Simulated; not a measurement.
# BiBr3: where the electrons are, part 2 of 2

For BiBr3 at its listed geometry, this session asks how the density differs from that of free atoms, which states sit where, how the functional moves the density, how compression changes the bonding charge and where a hole goes.

DFT PBE, scalar-relativistic, plane waves, PAW.

**6. The cell at 94 % of its volume**

Fractional coordinates and the k mesh are kept.

input.yaml

```yaml
crystal:
  lattice:
    - [3.550509851, -6.136127385, 0.0]
    - [3.550509851, 6.136127385, 0.0]
    - [-2.369337306, 0.0, 6.276894739]
  atoms:
    - { symbol: Bi, position: [0.825, 0.175, 0.0] }
    - { symbol: Bi, position: [0.175, 0.825, 0.0] }
    - { symbol: Br, position: [0.224, 0.224, 0.202] }
    - { symbol: Br, position: [0.776, 0.776, 0.798] }
    - { symbol: Br, position: [0.6, 0.962, 0.264] }
    - { symbol: Br, position: [0.038, 0.4, 0.736] }
    - { symbol: Br, position: [0.4, 0.038, 0.736] }
    - { symbol: Br, position: [0.962, 0.6, 0.264] }
basis:
  ecutwfc: 420
  fft_grid_basis: typed
kpoints:
  mp_grid: { grid: [4, 4, 4] }
hamiltonian:
  xc: pbe
  pseudopotentials: { kind: paw }
scf:
  occupations: { method: gaussian, width: 0.05 }
output:
  forces: true
  stress: true
  eigenvalues: true
  bader: true
  write_density: true
  volumetric_format: npy
  elf: true
```

The run is started by

```sh
$ dft run input.yaml --threads 2 --pin off --max-ram 4096MiB --backend cpu --events-out ev --progress --plain --runs-dir out
```

The log of the run:

```text
Warning: RAYON_NUM_THREADS=2 ignored (pool sized by the plan → 2); use --threads N
Engine: dft, x86_64-unknown-linux-gnu
Pseudopotentials: kind: paw
Pseudopotential: Bi, paw, valence charge 15, recommended cutoff 420 eV (normal), Bi.paw
Pseudopotential: Br, paw, valence charge 7, recommended cutoff 420 eV (normal), Br.paw
Functional definition: PBE
  parameter kappa = 0.804
  parameter beta = 0.06672455060314922
  exchange = pbe_x(kappa = kappa, mu = beta*pi^2/3)
  correlation = pbe_c(beta = beta)
Crystal: 8 atoms, lattice volume = 273.502 Å³
Basis set: ecut = 420 eV, 5355 PW (Γ), exchange–correlation on 96×96×90 points (8 copies of the dense FFT grid, shifted against one another)
Bands: 44, of which v1, the nominal top of the filled ones, is band 36 counted from 1 (35 counted from 0)
Symmetry: 4 space group operations
Space group: C2/m (ITA 12), of the structure as read, at distance tolerance 6.5e-5 Å
k-points: 24 of 64
Non-local potential: Bi, projectors of the file, l = 0: 2, l = 1: 2, l = 2: 2, l = 3: 2
Non-local potential: Br, projectors of the file, l = 0: 2, l = 1: 2, l = 2: 2
PAW form: soft (Blöchl's): semilocal exchange-correlation on the pseudo side does not see the compensation charge
PAW one-centre angular grid: Bi, 590 points (default); XC on 64 Gauss nodes
PAW one-centre angular grid: Br, 110 points (default); XC on 64 Gauss nodes
Initial density: superposition of atomic densities (neutral atoms: chi_scale 0, normalization atom), corrected by the library's trained network
Initial wavefunctions: pseudopotential atomic-orbital guess
Functional: x = pbe(κ = 0.804, μ = 0.2195149727645171), c = pbe(β = 0.06672455060314922)
SCF iter   1: F=—  HF=-41497.081406 eV  |F-HF|=—  |Δ(HF+E_count)|=         —  Δρ=9.59e-4  dr2=1.82e-3  ethr=1.77e-3  ⟨swp⟩=11.6  Hψ=5459  notcnv=0  defer=2
preconditioner: auto → Resta (q_TF=auto, 2.184 Å⁻¹)  ε∞=3.5  [insulator: Δε(μ)=2.623 eV  Ē_g=10.206 eV  σ=0.050 eV  W_gap=1.00  n_scr=48 (ndim 8)  ℏωp=16.2 eV  f_vac=0.116  D(μ)=0.00/eV (n_scr^D=0)  ε∞_Penn≈3.5]
SCF iter   2: F=—  HF=-41497.091334 eV  |F-HF|=—  |Δ(HF+E_count)|=   9.93e-3  Δρ=5.79e-4  dr2=1.55e-3  ethr=2.52e-6  ⟨swp⟩=3.0  Hψ=2727  notcnv=0  defer=10
SCF iter   3: F=—  HF=-41497.091396 eV  |F-HF|=—  |Δ(HF+E_count)|=   6.22e-5  Δρ=1.99e-4  dr2=1.02e-4  ethr=2.15e-6  ⟨swp⟩=2.0  Hψ=1401  notcnv=0  defer=10
SCF iter   4: F=—  HF=-41497.091481 eV  |F-HF|=—  |Δ(HF+E_count)|=   8.51e-5  Δρ=5.57e-5  dr2=1.06e-5  ethr=1.42e-7  ⟨swp⟩=2.0  Hψ=1624  notcnv=0  defer=10
SCF iter   5: F=—  HF=-41497.091568 eV  |F-HF|=—  |Δ(HF+E_count)|=   8.68e-5  Δρ=2.44e-5  dr2=2.90e-6  ethr=1.47e-8  ⟨swp⟩=2.0  Hψ=1478  notcnv=0  defer=10
SCF iter   6: F=—  HF=-41497.091568 eV  |F-HF|=—  |Δ(HF+E_count)|=   2.07e-7  Δρ=4.95e-6  dr2=1.19e-7  ethr=4.03e-9  ⟨swp⟩=2.0  Hψ=1345  notcnv=0  defer=10
SCF iter   7: F=-41497.091568 eV  HF=-41497.091568 eV  |F-HF|=3.09e-9  |Δ(HF+E_count)|=   5.32e-8  Δρ=8.69e-7  dr2=4.16e-9  ethr=1.39e-10  ⟨swp⟩=12.8  Hψ=5213  notcnv=0
SCF 1 converged in 7 iterations: F = -41497.091568 eV  dr2 = 4.16e-9
SCF converged after 7 iterations
Free energy (F): -41497.091568 eV
Harris-Foulkes:  -41497.091568 eV  (|F-HF|=3.09e-9)
Internal energy: -41497.091568 eV  (E = F + TS)
E sigma→0 (E₀):  -41497.091568 eV
Fermi energy:    4.728528 eV
--- Per-component energies (eV) ---
  E_band       = -484.629217
  E_kinetic    = 1412.255332
  E_local      = -6082.246830  (includes V_loc(G=0)·N_el)
  E_nonlocal   = 1550.869127
  E_hartree    = 2095.539289
  E_xc         = -1894.924096
  E_vxc        = -916.146224  (∫ρ·V_xc dr)
  E_paw        = -34805.018804  (= ΣΔE_a)
  E_vpaw       = -640.439785  (= ΣTr[D̂ρ^β])
  E_aug_tail   = -0.000833  (compensation charges beyond the density's cutoff)
  E_ewald      = -3773.564753
  E_smearing   = -0.000000  (= −TS)
  E_closure    = -0.000000  (closes the sum)
  Σ components = -41497.091568   (vs F -41497.091568, Δ=0.00e0)
--- Forces (eV/Å), atoms counted from 1 ---
  atom   1  Bi     0.00000000     0.21705201     0.00000000
  atom   2  Bi     0.00000000    -0.21705201     0.00000000
  atom   3  Br     1.14941645     0.00000000     1.54174603
  atom   4  Br    -1.14941645     0.00000000    -1.54174603
  atom   5  Br    -0.51181133    -0.50519352     1.03353169
  atom   6  Br     0.51181133    -0.50519352    -1.03353169
  atom   7  Br     0.51181133     0.50519352    -1.03353169
  atom   8  Br    -0.51181133     0.50519352     1.03353169
  max |Σ_I F_I| component: 2.22e-16 eV/Å
--- Stress (GPa, compression-positive) ---
        8.406917       0.000000       0.115207
        0.000000       6.770417       0.000000
        0.115207       0.000000       8.198876
  P = ⅓ Tr σ = 7.7921 GPa (77.921 kbar)
--- Band table (eV; the first three rows and the last of 24) ---
  k-point 0: bands = ["-19.0311", "-19.0243", "-19.0124", "-19.0111", "-18.9697", "-18.9626", "-18.9590", "-18.9562", "-18.9502", "-18.9492", "-11.7544", "-10.5785", "-10.5147", "-10.4986", "-10.3028", "-10.2627", "-7.1664", "-5.6516", "-0.9510", "-0.7022", "-0.6674", "-0.3460", "0.1939", "0.9698", "1.0492", "1.6431", "1.6732", "1.8382", "2.0824", "2.2271", "2.2615", "2.2913", "2.3447", "2.6814", "2.6965", "3.1809", "6.1899", "7.0044", "7.3497", "7.6380", "7.7980", "8.7349", "9.4482", "11.0101"]
  k-point 1: bands = ["-19.0310", "-19.0243", "-19.0124", "-19.0111", "-18.9697", "-18.9626", "-18.9590", "-18.9562", "-18.9502", "-18.9492", "-11.7047", "-10.6330", "-10.5383", "-10.5194", "-10.2771", "-10.2723", "-7.1714", "-5.5822", "-0.9112", "-0.7759", "-0.6040", "-0.2135", "0.0931", "0.8486", "1.2969", "1.5859", "1.8044", "1.8099", "1.9906", "2.0559", "2.1684", "2.2106", "2.2417", "2.4866", "3.0713", "3.1999", "6.1140", "7.1355", "7.1740", "7.8646", "7.8673", "8.6273", "9.8227", "11.1631"]
  k-point 2: bands = ["-19.0309", "-19.0243", "-19.0124", "-19.0110", "-18.9697", "-18.9626", "-18.9590", "-18.9562", "-18.9502", "-18.9493", "-11.6473", "-10.7129", "-10.5578", "-10.5236", "-10.2801", "-10.2555", "-7.1760", "-5.5133", "-1.0746", "-0.5601", "-0.5341", "-0.1024", "0.0047", "0.8610", "1.4430", "1.5135", "1.5828", "1.6990", "1.9410", "1.9436", "2.1303", "2.1703", "2.1803", "2.5973", "3.1597", "3.3279", "6.0432", "7.0623", "7.3262", "7.8147", "8.0126", "8.5594", "10.1835", "11.1359"]
  k-point 23: bands = ["-19.0394", "-19.0307", "-19.0060", "-19.0009", "-18.9702", "-18.9674", "-18.9590", "-18.9546", "-18.9509", "-18.9462", "-11.2273", "-11.1318", "-10.6460", "-10.6322", "-10.2781", "-10.2428", "-6.4143", "-6.1378", "-0.7638", "-0.4596", "-0.3583", "-0.0850", "-0.0074", "0.7614", "1.2547", "1.3304", "1.3400", "1.6268", "1.9258", "2.0929", "2.1875", "2.2722", "2.3096", "2.3872", "2.9190", "3.2254", "6.5104", "6.9351", "7.6530", "7.6951", "7.8004", "8.3872", "10.4340", "10.7087"]
--- Bader charges: 8 sites ---
  site symbol  charge [e]  shift [e]
     0     Bi      1.4499     0.0004
     1     Bi      1.4500     0.0004
     2     Br     -0.4830     0.0002
     3     Br     -0.4830     0.0002
     4     Br     -0.4835     0.0001
     5     Br     -0.4835     0.0001
     6     Br     -0.4835     0.0001
     7     Br     -0.4835     0.0001
  estimated error of the sums over rays = 1.9e-4 e
```

Run time: 50 s. Hardware: 2 threads of Intel Xeon at 2.70GHz, shared host; peak memory 0.63 GiB.

Deformation density at this volume.

Deformation density in a lattice plane of the grid's cell (edges 7.09 and 7.09 Å, at 0.000 of the third edge), which holds Bi.

Values in 10⁻³ e/Å³, 12 rows by 12 columns:
```
 -7.33 -48.18  -1.36  18.29 -33.41 -24.84  -4.78 -11.09 -23.60 -10.26  10.37   7.94
-31.44  -1.36  -7.77  15.91 -35.61 -14.69  -0.26  -3.08  -2.56   9.73  15.58  10.37
-48.55  18.29  15.91 -16.19 -34.15  -6.98  -0.46  -0.68   2.40   8.91   9.73 -10.26
-46.42 -33.41 -35.61 -34.15 -13.24  -2.93  -0.94  -0.37   1.25   2.40  -2.56 -23.60
-23.68 -24.84 -14.69  -6.98  -2.93  -1.29  -0.75  -0.49  -0.37  -0.68  -3.08 -11.09
 -9.25  -4.78  -0.26  -0.46  -0.94  -0.75  -0.60  -0.75  -0.94  -0.46  -0.26  -4.78
-23.68 -11.09  -3.08  -0.68  -0.37  -0.49  -0.75  -1.29  -2.93  -6.98 -14.69 -24.84
-46.42 -23.60  -2.56   2.40   1.25  -0.37  -0.94  -2.93 -13.24 -34.15 -35.61 -33.41
-48.55 -10.26   9.73   8.91   2.40  -0.68  -0.46  -6.98 -34.15 -16.19  15.91  18.29
-31.44  10.37  15.58   9.73  -2.56  -3.08  -0.26 -14.69 -35.61  15.91  -7.77  -1.36
 -7.33   7.94  10.37 -10.26 -23.60 -11.09  -4.78 -24.84 -33.41  18.29  -1.36 -48.18
 -0.37  -7.33 -31.44 -48.55 -46.42 -23.68  -9.25 -23.68 -46.42 -48.55 -31.44  -7.33
```
Columns run along the first of these edges and rows up along the second, over one cell in 12 and 12 even steps from the bottom left corner. Atoms in the plane (fractional): Bi at (0.82, 0.18), Bi at (0.18, 0.82).

Bi–Br (2.73 Å): Δρ is +0.04 e/Å³ at the midpoint. Bi–Br (2.78 Å): Δρ is +0.04 e/Å³ at the midpoint. Outside the cores the largest gain is 0.07 e/Å³, 1.0 Å from a Br nucleus, and the largest loss 0.06 e/Å³, 1.2 Å from a Bi nucleus. The rearranged charge, half the integral of |Δρ|, is about 0.17 e an atom. Bader charges: Bi +1.45 and Br −0.48 e.

**7. Removing 0.1 electron a cell**

A uniform background keeps the cell neutral, and the atoms stay fixed.

input.yaml

```yaml
crystal:
  lattice:
    - [3.6245, -6.264, 0.0]
    - [3.6245, 6.264, 0.0]
    - [-2.4187126429, 0.0, 6.4077008475]
  atoms:
    - { symbol: Bi, position: [0.825, 0.175, 0.0] }
    - { symbol: Bi, position: [0.175, 0.825, 0.0] }
    - { symbol: Br, position: [0.224, 0.224, 0.202] }
    - { symbol: Br, position: [0.776, 0.776, 0.798] }
    - { symbol: Br, position: [0.6, 0.962, 0.264] }
    - { symbol: Br, position: [0.038, 0.4, 0.736] }
    - { symbol: Br, position: [0.4, 0.038, 0.736] }
    - { symbol: Br, position: [0.962, 0.6, 0.264] }
total_charge: 0.1
basis:
  ecutwfc: 420
  fft_grid_basis: typed
kpoints:
  mp_grid: { grid: [4, 4, 4] }
hamiltonian:
  xc: pbe
  pseudopotentials: { kind: paw }
scf:
  occupations: { method: gaussian, width: 0.05 }
output:
  forces: true
  stress: true
  eigenvalues: true
  bader: true
  write_density: true
  volumetric_format: npy
```

The run is started by

```sh
$ dft run input.yaml --threads 2 --pin off --max-ram 4096MiB --backend cpu --events-out ev --progress --plain --runs-dir out
```

The log of the run, shortened:

```text
Warning: RAYON_NUM_THREADS=2 ignored (pool sized by the plan → 2); use --threads N
[...]
[... 4 set-up lines as earlier in the session ...]
[...]
Crystal: 8 atoms, lattice volume = 290.959 Å³
[...]
        0.102733      -0.000000       4.646269
  P = ⅓ Tr σ = 4.1929 GPa (41.929 kbar)
--- Band table (eV; the first three rows and the last of 24) ---
[...]
--- Bader charges: 8 sites ---
  site symbol  charge [e]  shift [e]
     0     Bi      1.4521     0.0001
     1     Bi      1.4521     0.0001
     2     Br     -0.4666     0.0000
     3     Br     -0.4666     0.0000
     4     Br     -0.4678     0.0000
     5     Br     -0.4677     0.0000
     6     Br     -0.4677     0.0000
     7     Br     -0.4677     0.0000
  estimated error of the sums over rays = 4.8e-4 e
```

Wall time 48 s (2 threads of Intel Xeon at 2.70GHz, shared host); peak memory 0.67 GiB.

Change of density for each electron removed.

Density after less before, for each carrier, in a lattice plane of the grid's cell (edges 7.24 and 7.24 Å, at 0.000 of the third edge), which holds Bi.

Ten even steps from '0' (-14.29 × 10⁻³ per Å³) to '9' (13.82 × 10⁻³ per Å³):
```
444200001344444444444444
431035411344444444444444
420599512444344444444444
303897213444444444444444
203552134444444444444444
200002344444444444444444
322234444444444444444444
444444444444444444444444
444444444444444444444444
444434444444444444443444
444444444444444444444444
444444444444444444444444
344444444444444444443222
244444444444444444320000
244444444444444443125530
344444444444444431279830
444444444444344421599502
444444444444444311453013
444444444444444310000244
444443223344444332234444
```
Columns run along the first of these edges and rows up along the second, over one cell in 24 and 20 even steps from the bottom left corner. Atoms in the plane (fractional): Bi at (0.82, 0.17), Bi at (0.17, 0.82).

> On which atoms does the carrier sit?

- In space (atomic cells sized by Bader volumes, not orbital character) the change of density that the hole brings, screening included, divides as Br about 85 % and Bi about 15 %; this need not match the band edge's orbital character.
- Outside the cores it is densest at the edge of the Br core regions.
- There is almost no counter-flow of charge.

**8. Outcome**

What follows sums up all 2 parts.

```
                         quantity                                             value
                  gap on the mesh                                           2.63 eV
                         pressure                                           4.4 GPa
                    Bader charges                              Bi +1.45, Br -0.48 e
      the top of the valence band                     Br 4p (90 %) and Bi 6s (10 %)
the bottom of the conduction band                     Bi 6p (70 %) and Br 4p (25 %)
                         with LDA           gap 2.49 eV, 1.3 GPa, 48 s against 61 s
                   at 94 % volume  7.8 GPa, gap 2.63 eV, Bader Bi +1.45, Br -0.48 e
```

In words: Bi–Br (2.79 Å): Δρ is +0.04 e/Å³ at the midpoint. Bi–Br (2.84 Å): Δρ is +0.03 e/Å³ at the midpoint. LDA has more density at the edge of the Bi core regions (up to 0.008 e/Å³) and less 1.0 Å from a Br nucleus (by 0.009 e/Å³). Bi–Br goes from 2.79 to 2.73 Å with the volume, and the deformation density at its midpoint stays at +0.04 e/Å³. In space (atomic cells sized by Bader volumes, not orbital character) the change of density that the hole brings, screening included, divides as Br about 85 % and Bi about 15 %; this need not match the band edge's orbital character. These runs have no spin-orbit coupling; with Bi it would split and shift bands.

The gaps are Kohn-Sham values of a semilocal functional, not quasiparticle or optical gaps. Such gaps usually fall short of the measured ones; spin-orbit coupling, left out here, narrows gaps with Bi, so the two errors partly cancel.
